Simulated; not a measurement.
# BN: a point defect seen from the nuclei (La on a B site), part 3 of 3

Wanted: the field gradients around La on a B site in BN, cell charge 0, before and after the neighbours move. The cell is a supercell built from an entry of the Crystallography Open Database (COD) (the entry's cell lengths or inner coordinates differ somewhat from later room-temperature determinations). Planned: a single point, then a relaxation, then a check of preconditioner with kind.

DFT, PBE, plane-wave PAW, default files, scalar-relativistic, as far as a step names no other.

### Step 4. Trying other settings (scf.mixing.preconditioner = local_kerker, scf.eigensolver.kind = davidson)

The COD entry's cell or inner coordinates are ideal or old and differ from later refinements, so a difference from it is no clean test against experiment.

input.yaml

```yaml
crystal:
  lattice:
    - [7.49472, 0.0, 0.0]
    - [-3.74736, 6.4906179144, 0.0]
    - [0.0, 0.0, 6.6357]
  atoms:
    - { symbol: La, position: [0.1111111111, 0.2222222222, 0.25] }
    - { symbol: B, position: [0.1111111111, 0.5555555556, 0.25] }
    - { symbol: B, position: [0.1111111111, 0.8888888889, 0.25] }
    - { symbol: B, position: [0.4444444444, 0.2222222222, 0.25] }
    - { symbol: B, position: [0.4444444444, 0.5555555556, 0.25] }
    - { symbol: B, position: [0.4444444444, 0.8888888889, 0.25] }
    - { symbol: B, position: [0.7777777778, 0.2222222222, 0.25] }
    - { symbol: B, position: [0.7777777778, 0.5555555556, 0.25] }
    - { symbol: B, position: [0.7777777778, 0.8888888889, 0.25] }
    - { symbol: B, position: [0.2222222222, 0.1111111111, 0.75] }
    - { symbol: B, position: [0.2222222222, 0.4444444444, 0.75] }
    - { symbol: B, position: [0.2222222222, 0.7777777778, 0.75] }
    - { symbol: B, position: [0.5555555556, 0.1111111111, 0.75] }
    - { symbol: B, position: [0.5555555556, 0.4444444444, 0.75] }
    - { symbol: B, position: [0.5555555556, 0.7777777778, 0.75] }
    - { symbol: B, position: [0.8888888889, 0.1111111111, 0.75] }
    - { symbol: B, position: [0.8888888889, 0.4444444444, 0.75] }
    - { symbol: B, position: [0.8888888889, 0.7777777778, 0.75] }
    - { symbol: "N", position: [0.1111111111, 0.2222222222, 0.75] }
    - { symbol: "N", position: [0.1111111111, 0.5555555556, 0.75] }
    - { symbol: "N", position: [0.1111111111, 0.8888888889, 0.75] }
    - { symbol: "N", position: [0.4444444444, 0.2222222222, 0.75] }
    - { symbol: "N", position: [0.4444444444, 0.5555555556, 0.75] }
    - { symbol: "N", position: [0.4444444444, 0.8888888889, 0.75] }
    - { symbol: "N", position: [0.7777777778, 0.2222222222, 0.75] }
    - { symbol: "N", position: [0.7777777778, 0.5555555556, 0.75] }
    - { symbol: "N", position: [0.7777777778, 0.8888888889, 0.75] }
    - { symbol: "N", position: [0.2222222222, 0.1111111111, 0.25] }
    - { symbol: "N", position: [0.2222222222, 0.4444444444, 0.25] }
    - { symbol: "N", position: [0.2222222222, 0.7777777778, 0.25] }
    - { symbol: "N", position: [0.5555555556, 0.1111111111, 0.25] }
    - { symbol: "N", position: [0.5555555556, 0.4444444444, 0.25] }
    - { symbol: "N", position: [0.5555555556, 0.7777777778, 0.25] }
    - { symbol: "N", position: [0.8888888889, 0.1111111111, 0.25] }
    - { symbol: "N", position: [0.8888888889, 0.4444444444, 0.25] }
    - { symbol: "N", position: [0.8888888889, 0.7777777778, 0.25] }
kpoints:
  mp_grid: { grid: [3, 3, 3] }
scf:
  occupations: { method: fermi_dirac, width: 0.01 }
  mixing: { preconditioner: local_kerker }
  eigensolver: { kind: davidson }
hamiltonian:
  xc: pbe
  pseudopotentials: { kind: paw }
output:
  forces: true
  stress: true
  populations: true
  efg:
    quadrupole_moments_barn: { La: 0.206, B: 0.04059, "N": 0.02044 }
    contact_densities: true
```

On the command line:

```console
> dft run input.yaml --threads 1 --pin off --max-ram 2560MiB --backend cpu --events-out ev --progress --plain --runs-dir out
```

Log:

```text
Warning: RAYON_NUM_THREADS=1 ignored (pool sized by the plan → 1); use --threads N
La: projections on atomic orbitals take those of the free atom [Kr 4d10] 4f0 5s2 5p6 5d1 6s2, of charge +0.00 (hamiltonian.pseudopotentials.projection_atoms); the dataset's partial waves leave at most 1.9e-5 of an orbital's norm unspanned inside its sphere
La: output.efg is read without spin–orbit coupling, which moves field gradients at and beside such atoms by some per cent and up to a factor of two; PAW files take it under magnetization.noncollinear and magnetization.spin_orbit
Engine: dft, aarch64-unknown-linux-gnu
Pseudopotentials: kind: paw
Pseudopotential: La, paw, valence charge 11, recommended cutoff 420 eV (normal), La.paw
Pseudopotential: B, paw, valence charge 3, recommended cutoff 420 eV (normal), B.paw
Pseudopotential: N, paw, valence charge 5, recommended cutoff 420 eV (normal), N.paw
Functional definition: PBE
  parameter kappa = 0.804
  parameter beta = 0.06672455060314922
  exchange = pbe_x(kappa = kappa, mu = beta*pi^2/3)
  correlation = pbe_c(beta = beta)
Crystal: 36 atoms, lattice volume = 322.796 Å³
Basis set: ecut = 420 eV, 6335 PW (Γ), exchange–correlation on 108×108×90 points (8 copies of the dense FFT grid, shifted against one another)
Bands: 112, of which v1, the nominal top of the filled ones, is band 76 counted from 1 (75 counted from 0)
Symmetry: 12 space group operations
Space group: P-6m2 (ITA 187), of the structure as read, at distance tolerance 6.9e-5 Å
k-points: 6 of 27 (time reversal used)
Non-local potential: La, projectors of the file, l = 0: 3, l = 1: 2, l = 2: 2, l = 3: 3
Non-local potential: B, projectors of the file, l = 0: 2, l = 1: 2, l = 2: 1
Non-local potential: N, projectors of the file, l = 0: 2, l = 1: 2, l = 2: 1
PAW form: soft (Blöchl's): semilocal exchange-correlation on the pseudo side does not see the compensation charge
PAW one-centre angular grid: La, 590 points (default); XC on 64 Gauss nodes
PAW one-centre angular grid: B, 110 points (default); XC on 64 Gauss nodes
PAW one-centre angular grid: N, 110 points (default); XC on 64 Gauss nodes
Initial density: superposition of atomic densities (neutral atoms: chi_scale 0, normalization atom), corrected by the library's trained network
Initial wavefunctions: pseudopotential atomic-orbital guess
Functional: x = pbe(κ = 0.804, μ = 0.2195149727645171), c = pbe(β = 0.06672455060314922)
SCF iter   1: F=—  HF=-15821.214010 eV  |F-HF|=—  |Δ(HF+E_count)|=         —  Δρ=6.84e-2  dr2=4.93e1  ethr=1.77e-3  ⟨swp⟩=12.2  Hψ=3736  notcnv=0  reapply=1
SCF iter   2: F=—  HF=-15813.264230 eV  |F-HF|=—  |Δ(HF+E_count)|=    7.95e0  Δρ=3.39e-2  dr2=7.30e0  ethr=1.77e-3  ⟨swp⟩=6.8  Hψ=2233  notcnv=0  defer=2
SCF iter   3: F=—  HF=-15813.314972 eV  |F-HF|=—  |Δ(HF+E_count)|=   5.07e-2  Δρ=4.09e-2  dr2=1.07e1  ethr=1.77e-3  ⟨swp⟩=6.7  Hψ=1862  notcnv=0  defer=2
SCF iter   4: F=—  HF=-15812.655362 eV  |F-HF|=—  |Δ(HF+E_count)|=   6.60e-1  Δρ=2.42e-2  dr2=4.84e0  ethr=1.77e-3  ⟨swp⟩=7.3  Hψ=1954  notcnv=0  defer=3
SCF iter   5: F=—  HF=-15812.485238 eV  |F-HF|=—  |Δ(HF+E_count)|=   1.70e-1  Δρ=1.47e-2  dr2=1.69e0  ethr=1.77e-3  ⟨swp⟩=3.2  Hψ=1352  notcnv=0  defer=1
SCF iter   6: F=—  HF=-15812.382305 eV  |F-HF|=—  |Δ(HF+E_count)|=   1.03e-1  Δρ=6.82e-3  dr2=4.00e-1  ethr=1.11e-3  ⟨swp⟩=5.8  Hψ=1503  notcnv=0  defer=1
iter 7 solved again at ethr=1.60e-5 eV; its pass at ethr=2.63e-4 eV (dr2=2.42e-2 eV) is discarded
SCF iter   7: F=—  HF=-15812.349378 eV  |F-HF|=—  |Δ(HF+E_count)|=   3.29e-2  Δρ=1.55e-3  dr2=2.38e-2  ethr=1.60e-5  ⟨swp⟩=6.7  Hψ=3044  notcnv=0  defer=12
SCF iter   8: F=—  HF=-15812.349133 eV  |F-HF|=—  |Δ(HF+E_count)|=   2.45e-4  Δρ=2.21e-3  dr2=3.92e-2  ethr=1.57e-5  ⟨swp⟩=6.8  Hψ=1728  notcnv=0
SCF iter   9: F=—  HF=-15812.347522 eV  |F-HF|=—  |Δ(HF+E_count)|=   1.61e-3  Δρ=1.03e-3  dr2=7.65e-3  ethr=1.57e-5  ⟨swp⟩=2.7  Hψ=1255  notcnv=0  defer=1
SCF iter  10: F=—  HF=-15812.347092 eV  |F-HF|=—  |Δ(HF+E_count)|=   4.30e-4  Δρ=3.79e-4  dr2=1.17e-3  ethr=5.03e-6  ⟨swp⟩=6.0  Hψ=1638  notcnv=0
SCF iter  11: F=—  HF=-15812.347029 eV  |F-HF|=—  |Δ(HF+E_count)|=   6.31e-5  Δρ=9.32e-5  dr2=6.60e-5  ethr=7.67e-7  ⟨swp⟩=2.0  Hψ=1136  notcnv=0
SCF iter  12: F=—  HF=-15812.346796 eV  |F-HF|=—  |Δ(HF+E_count)|=   2.33e-4  Δρ=6.13e-5  dr2=2.89e-5  ethr=4.34e-8  ⟨swp⟩=4.0  Hψ=1188  notcnv=0
SCF iter  13: F=—  HF=-15812.346795 eV  |F-HF|=—  |Δ(HF+E_count)|=   1.03e-6  Δρ=3.21e-5  dr2=8.52e-6  ethr=1.90e-8  ⟨swp⟩=2.0  Hψ=1138  notcnv=0
SCF iter  14: F=—  HF=-15812.346795 eV  |F-HF|=—  |Δ(HF+E_count)|=   3.70e-7  Δρ=1.15e-5  dr2=1.10e-6  ethr=5.61e-9  ⟨swp⟩=2.2  Hψ=1137  notcnv=0
SCF iter  15: F=-15812.346795 eV  HF=-15812.346795 eV  |F-HF|=7.13e-9  |Δ(HF+E_count)|=   4.58e-8  Δρ=1.15e-6  dr2=8.13e-9  ethr=7.27e-10  ⟨swp⟩=3.7  Hψ=1151  notcnv=0
SCF 1 converged in 15 iterations: F = -15812.346795 eV  dr2 = 8.13e-9
  Residual-converged pass: ⟨swp⟩=4.0  Hψ=1526  notcnv=0  max |occ|·‖R‖ = 6.6e-6 eV (tolerance 6.7e-6 eV)  dr2=6.47e-9  dr2_onsite=3.91e-10  max |Δocc| = 1.3e-9
SCF converged after 15 iterations
Free energy (F): -15812.346795 eV
Harris-Foulkes:  -15812.346795 eV  (|F-HF|=7.13e-9)
Internal energy: -15812.340008 eV  (E = F + TS)
E sigma→0 (E₀):  -15812.343401 eV
Entropy (-TS):   -0.006787 eV (-0.189 meV/atom)
Fermi energy:    10.046728 eV
--- Per-component energies (eV) ---
[... 14 lines left out ...]
--- Forces (eV/Å), atoms counted from 1 ---
  atom   1  La     0.00000000     0.00000000     0.00000000
  atom   2  B     -2.48137100     2.59166494     0.00000000
  atom   3  B      1.00376217    -3.44476279     0.00000000
  atom   4  B      3.48513318     0.85309786     0.00000000
  atom   5  B      2.48137100     2.59166494     0.00000000
  atom   6  B      0.00000000     0.00000000     0.00000000
  atom   7  B     -3.48513318     0.85309786     0.00000000
  atom   8  B      0.00000000     0.00000000     0.00000000
  atom   9  B     -1.00376217    -3.44476279     0.00000000
  atom  10  B      0.16834811    -0.09719583     0.00000000
  atom  11  B      0.00000000     0.19439165     0.00000000
  atom  12  B      0.02371077     0.01368942     0.00000000
  atom  13  B      0.00000000    -0.02737884     0.00000000
  atom  14  B      0.08240543     0.04757680     0.00000000
  atom  15  B     -0.02371077     0.01368942     0.00000000
  atom  16  B     -0.16834811    -0.09719583     0.00000000
  atom  17  B     -0.08240543     0.04757680     0.00000000
  atom  18  B      0.00000000    -0.09515359     0.00000000
  atom  19  N      0.00000000     0.00000000     0.00000000
  atom  20  N     -0.01620965    -0.02549723     0.00000000
  atom  21  N     -0.03018607    -0.00128935     0.00000000
  atom  22  N     -0.01397642     0.02678658     0.00000000
  atom  23  N      0.01620965    -0.02549723     0.00000000
  atom  24  N      0.00000000     0.00000000     0.00000000
  atom  25  N      0.01397642     0.02678658     0.00000000
  atom  26  N      0.00000000     0.00000000     0.00000000
  atom  27  N      0.03018607    -0.00128935     0.00000000
  atom  28  N     40.83575124   -23.57653197     0.00000000
  atom  29  N      0.00000000    47.15306394     0.00000000
  atom  30  N      0.11459034     0.06615876     0.00000000
  atom  31  N      0.00000000    -0.13231753     0.00000000
  atom  32  N     -0.93370260    -0.53907345     0.00000000
  atom  33  N     -0.11459034     0.06615876     0.00000000
  atom  34  N    -40.83575124   -23.57653197     0.00000000
  atom  35  N      0.93370260    -0.53907345     0.00000000
  atom  36  N      0.00000000     1.07814689     0.00000000
  max |Σ_I F_I| component: 5.00e-15 eV/Å
--- Stress (GPa, compression-positive) ---
       67.482608       0.000000       0.000000
        0.000000      67.482608       0.000000
        0.000000       0.000000       1.920249
  P = ⅓ Tr σ = 45.6285 GPa (456.285 kbar)
--- PAW observables at the nuclei: V_zz in 10²¹ V/m², potentials from the cell's mean, atoms counted from 1 ---
  atom   1  La V_zz =  -132.305232   η = 0.0000   by run symmetry: allowed   C_q = -659.0200 MHz
            electrostatic potential = -9880.228681 V   contact ρ = 2246876.038392 e/Å³
  atom   2  B  V_zz =    +1.350496   η = 0.8976   by run symmetry: allowed   C_q = +1.3255 MHz
            electrostatic potential = -323.567984 V   contact ρ = 486.717073 e/Å³
  atom   3  B  V_zz =    +1.350496   η = 0.8976   by run symmetry: allowed   C_q = +1.3255 MHz
            electrostatic potential = -323.567984 V   contact ρ = 486.717071 e/Å³
  atom   4  B  V_zz =    +1.350496   η = 0.8976   by run symmetry: allowed   C_q = +1.3255 MHz
            electrostatic potential = -323.567984 V   contact ρ = 486.717073 e/Å³
  atom   5  B  V_zz =    +1.350496   η = 0.8976   by run symmetry: allowed   C_q = +1.3255 MHz
            electrostatic potential = -323.567984 V   contact ρ = 486.717073 e/Å³
  atom   6  B  V_zz =    +2.243974   η = 0.0000   by run symmetry: allowed   C_q = +2.2024 MHz
            electrostatic potential = -324.000436 V   contact ρ = 486.720178 e/Å³
  atom   7  B  V_zz =    +1.350496   η = 0.8976   by run symmetry: allowed   C_q = +1.3255 MHz
            electrostatic potential = -323.567984 V   contact ρ = 486.717073 e/Å³
  atom   8  B  V_zz =    +1.740566   η = 0.0000   by run symmetry: allowed   C_q = +1.7083 MHz
            electrostatic potential = -323.748832 V   contact ρ = 486.502996 e/Å³
  atom   9  B  V_zz =    +1.350496   η = 0.8976   by run symmetry: allowed   C_q = +1.3255 MHz
            electrostatic potential = -323.567984 V   contact ρ = 486.717071 e/Å³
  atom  10  B  V_zz =    +2.501903   η = 0.0360   by run symmetry: allowed   C_q = +2.4555 MHz
            electrostatic potential = -324.084206 V   contact ρ = 486.802636 e/Å³
  atom  11  B  V_zz =    +2.501903   η = 0.0360   by run symmetry: allowed   C_q = +2.4555 MHz
            electrostatic potential = -324.084206 V   contact ρ = 486.802636 e/Å³
  atom  12  B  V_zz =    +2.647142   η = 0.0119   by run symmetry: allowed   C_q = +2.5981 MHz
            electrostatic potential = -324.110621 V   contact ρ = 486.836450 e/Å³
  atom  13  B  V_zz =    +2.647142   η = 0.0119   by run symmetry: allowed   C_q = +2.5981 MHz
            electrostatic potential = -324.110621 V   contact ρ = 486.836450 e/Å³
  atom  14  B  V_zz =    +2.752373   η = 0.0070   by run symmetry: allowed   C_q = +2.7013 MHz
            electrostatic potential = -324.053141 V   contact ρ = 486.868406 e/Å³
  atom  15  B  V_zz =    +2.647142   η = 0.0119   by run symmetry: allowed   C_q = +2.5981 MHz
            electrostatic potential = -324.110621 V   contact ρ = 486.836450 e/Å³
  atom  16  B  V_zz =    +2.501903   η = 0.0360   by run symmetry: allowed   C_q = +2.4555 MHz
            electrostatic potential = -324.084206 V   contact ρ = 486.802636 e/Å³
  atom  17  B  V_zz =    +2.752373   η = 0.0070   by run symmetry: allowed   C_q = +2.7013 MHz
            electrostatic potential = -324.053141 V   contact ρ = 486.868406 e/Å³
  atom  18  B  V_zz =    +2.752373   η = 0.0070   by run symmetry: allowed   C_q = +2.7013 MHz
            electrostatic potential = -324.053141 V   contact ρ = 486.868406 e/Å³
  atom  19  N  V_zz =    +0.501301   η = 0.0000   by run symmetry: allowed   C_q = +0.2478 MHz
            electrostatic potential = -513.587619 V   contact ρ = 1411.407656 e/Å³
  atom  20  N  V_zz =    -0.052494   η = 0.4641   by run symmetry: allowed   C_q = -0.0259 MHz
            electrostatic potential = -513.815175 V   contact ρ = 1411.296270 e/Å³
  atom  21  N  V_zz =    -0.052494   η = 0.4641   by run symmetry: allowed   C_q = -0.0259 MHz
            electrostatic potential = -513.815175 V   contact ρ = 1411.296270 e/Å³
  atom  22  N  V_zz =    -0.052494   η = 0.4641   by run symmetry: allowed   C_q = -0.0259 MHz
            electrostatic potential = -513.815175 V   contact ρ = 1411.296270 e/Å³
  atom  23  N  V_zz =    -0.052494   η = 0.4641   by run symmetry: allowed   C_q = -0.0259 MHz
            electrostatic potential = -513.815175 V   contact ρ = 1411.296270 e/Å³
  atom  24  N  V_zz =    -0.098277   η = 0.0000   by run symmetry: allowed   C_q = -0.0486 MHz
            electrostatic potential = -513.893132 V   contact ρ = 1411.250388 e/Å³
  atom  25  N  V_zz =    -0.052494   η = 0.4641   by run symmetry: allowed   C_q = -0.0259 MHz
            electrostatic potential = -513.815175 V   contact ρ = 1411.296270 e/Å³
  atom  26  N  V_zz =    -0.164540   η = 0.0000   by run symmetry: allowed   C_q = -0.0813 MHz
            electrostatic potential = -513.875030 V   contact ρ = 1411.239797 e/Å³
  atom  27  N  V_zz =    -0.052494   η = 0.4641   by run symmetry: allowed   C_q = -0.0259 MHz
            electrostatic potential = -513.815175 V   contact ρ = 1411.296270 e/Å³
  atom  28  N  V_zz =    -4.511720   η = 0.3511   by run symmetry: allowed   C_q = -2.2299 MHz
            electrostatic potential = -513.744623 V   contact ρ = 1416.930881 e/Å³
  atom  29  N  V_zz =    -4.511720   η = 0.3511   by run symmetry: allowed   C_q = -2.2299 MHz
            electrostatic potential = -513.744623 V   contact ρ = 1416.930881 e/Å³
  atom  30  N  V_zz =    +0.879441   η = 0.1213   by run symmetry: allowed   C_q = +0.4347 MHz
            electrostatic potential = -513.438011 V   contact ρ = 1411.474107 e/Å³
  atom  31  N  V_zz =    +0.879441   η = 0.1213   by run symmetry: allowed   C_q = +0.4347 MHz
            electrostatic potential = -513.438011 V   contact ρ = 1411.474107 e/Å³
  atom  32  N  V_zz =    +0.700251   η = 0.8879   by run symmetry: allowed   C_q = +0.3461 MHz
            electrostatic potential = -513.166771 V   contact ρ = 1411.172817 e/Å³
  atom  33  N  V_zz =    +0.879441   η = 0.1213   by run symmetry: allowed   C_q = +0.4347 MHz
            electrostatic potential = -513.438011 V   contact ρ = 1411.474107 e/Å³
  atom  34  N  V_zz =    -4.511720   η = 0.3511   by run symmetry: allowed   C_q = -2.2299 MHz
            electrostatic potential = -513.744623 V   contact ρ = 1416.930881 e/Å³
  atom  35  N  V_zz =    +0.700251   η = 0.8879   by run symmetry: allowed   C_q = +0.3461 MHz
            electrostatic potential = -513.166771 V   contact ρ = 1411.172817 e/Å³
  atom  36  N  V_zz =    +0.700251   η = 0.8879   by run symmetry: allowed   C_q = +0.3461 MHz
            electrostatic potential = -513.166771 V   contact ρ = 1411.172817 e/Å³
--- Band table (eV; the first three rows and the last of 6) ---
[... 4 lines left out ...]
--- Löwdin populations: 36 sites ---
  site symbol       q [e]
[... 36 lines left out ...]
  spilling = 0.008190 (of n_electrons = 152.000000)
```

Wall time 57 s (1 thread of Arm Neoverse V2, shared host); peak memory 0.7 GiB.

At the end: no gap over 0.1 eV on the mesh, largest force 47.153 eV/Å, pressure 45.6 GPa.

What changed since step 2 (V_zz in 10²¹ V/m²; 10 of 14 rows, with the four largest changes of size):

```csv
site,atoms,"V_zz, PBE","V_zz, new settings","η, PBE","η, new settings"
La,1,-132.3,-132.3,0.00,0.00
N28,"28, 29, 34",-4.51,-4.51,0.35,0.35
B2,"2, 3, 4, …",1.35,1.35,0.90,0.90
N32,"32, 35, 36",0.70,0.70,0.89,0.89
N19,19,0.50,0.50,0.00,0.00
B10,"10, 11, 16",2.50,2.50,0.04,0.04
N30,"30, 31, 33",0.88,0.88,0.12,0.12
N20,"20, 21, 22, …",-0.053,-0.052,0.46,0.46
B6,6,2.24,2.24,0.00,0.00
B8,8,1.74,1.74,0.00,0.00
```

The sizes of the gradients above 0.15 moved by less than 0.1 % at any site. The free energy stayed within 0.1 meV/atom.

### Step 5. Spectra that follow from step 3

¹³⁹La (I = 7/2, Q = 206.0 mb) at 23.5 T, Larmor frequency 142.4 MHz. Second-order quadrupolar shifts of the central transition; chemical shifts are not computed, so all sites share one zero.

```csv
site,count,C_Q (MHz),η,ν_Q (MHz),δ_QIS (ppm)
La,1,192,0.00,13.7,-4637.8
```

¹³⁹La central transition, static powder:

kHz, intensity and a bar:
```
  -2366.3          3 
  -2144.6        100 ##############################
  -1922.9         58 #################
  -1701.2         43 ############
  -1479.4         36 ###########
  -1257.7         33 #########
  -1036.0         31 #########
   -814.3         29 ########
   -592.5         29 ########
   -370.8         28 ########
   -149.1         28 ########
     72.6         23 ######
    294.3         23 ######
    516.1         26 #######
    737.8         30 #########
    959.5         40 ############
   1181.2         71 #####################
   1403.0          2
```

### Step 6. Outcome

What follows sums up all 3 parts.

| quantity | value |
| --- | --- |
| state (step 3) | gap on the mesh 0.64 eV, largest force 0.008 eV/Å, pressure 32.0 GPa |
| V_zz by site, step 3 (10²¹ V/m²) | La 38.6, N28 -8.73, B2 3.01, N32 -1.26, N19 0.20, B10 2.79, N30 -4.18, N20 -0.30, … |
| largest C_Q in size, step 3 | 192 MHz, ¹³⁹La at La |
| step 3 (ions relaxed) against step 2 | 75 % in the median, over a factor of two at the site that moves most (small gradients counted from 0.15; N30, 0.88 to -4.18), with a change of sign at La, N32, N30 |
| step 4 (scf.mixing.preconditioner = local_kerker, scf.eigensolver.kind = davidson) against step 2, before relaxation | less than 0.1 % at any site |

In words: Site La (3 N at 1.91 Å; also 5 N at 2.88–3.32 Å) carries the largest gradient. The runs allow no spin. The relaxation kept the symmetry P-6m2, so a distorted place of lower energy may have been missed. The cell stands at 32 GPa, so host cell and defect together are far from ambient conditions, and the values don't describe a crystal at zero pressure. Moves of at most 0.46 Å on relaxation changed gradients by over a factor of two in size at the worst site (75 % in the median) (gradients over 0.15 counted), so at some sites the starting positions were a poor guide. At 23.5 T the ¹³⁹La line of the largest coupling listed spans about 3400 kHz, too broad for magic-angle spinning to narrow; it calls for wide-line methods. The defect repeats with the cell of 36 atoms, so it feels its images: sites between two images don't show the values beside a lone defect, and zeros or small values of η there can come from the images' arrangement. B and N carry a gradient in the pure host already, so the values there aren't the defect's effect alone. The relaxation keeps the site symmetry -6m2 of the start, so the impurity can't leave its site; a start off the site could end lower. With a gap of 0.6 eV on this mesh, small gradients can still move by 0.1 × 10²¹ V/m² or more as the k-mesh gets denser. The cell keeps the host's lattice, where the PBE pressure is 32 GPa. The gap, too, lacks spin–orbit coupling.

The gaps are Kohn-Sham values of a semilocal functional, not quasiparticle or optical gaps. Such gaps usually fall short of the measured ones.
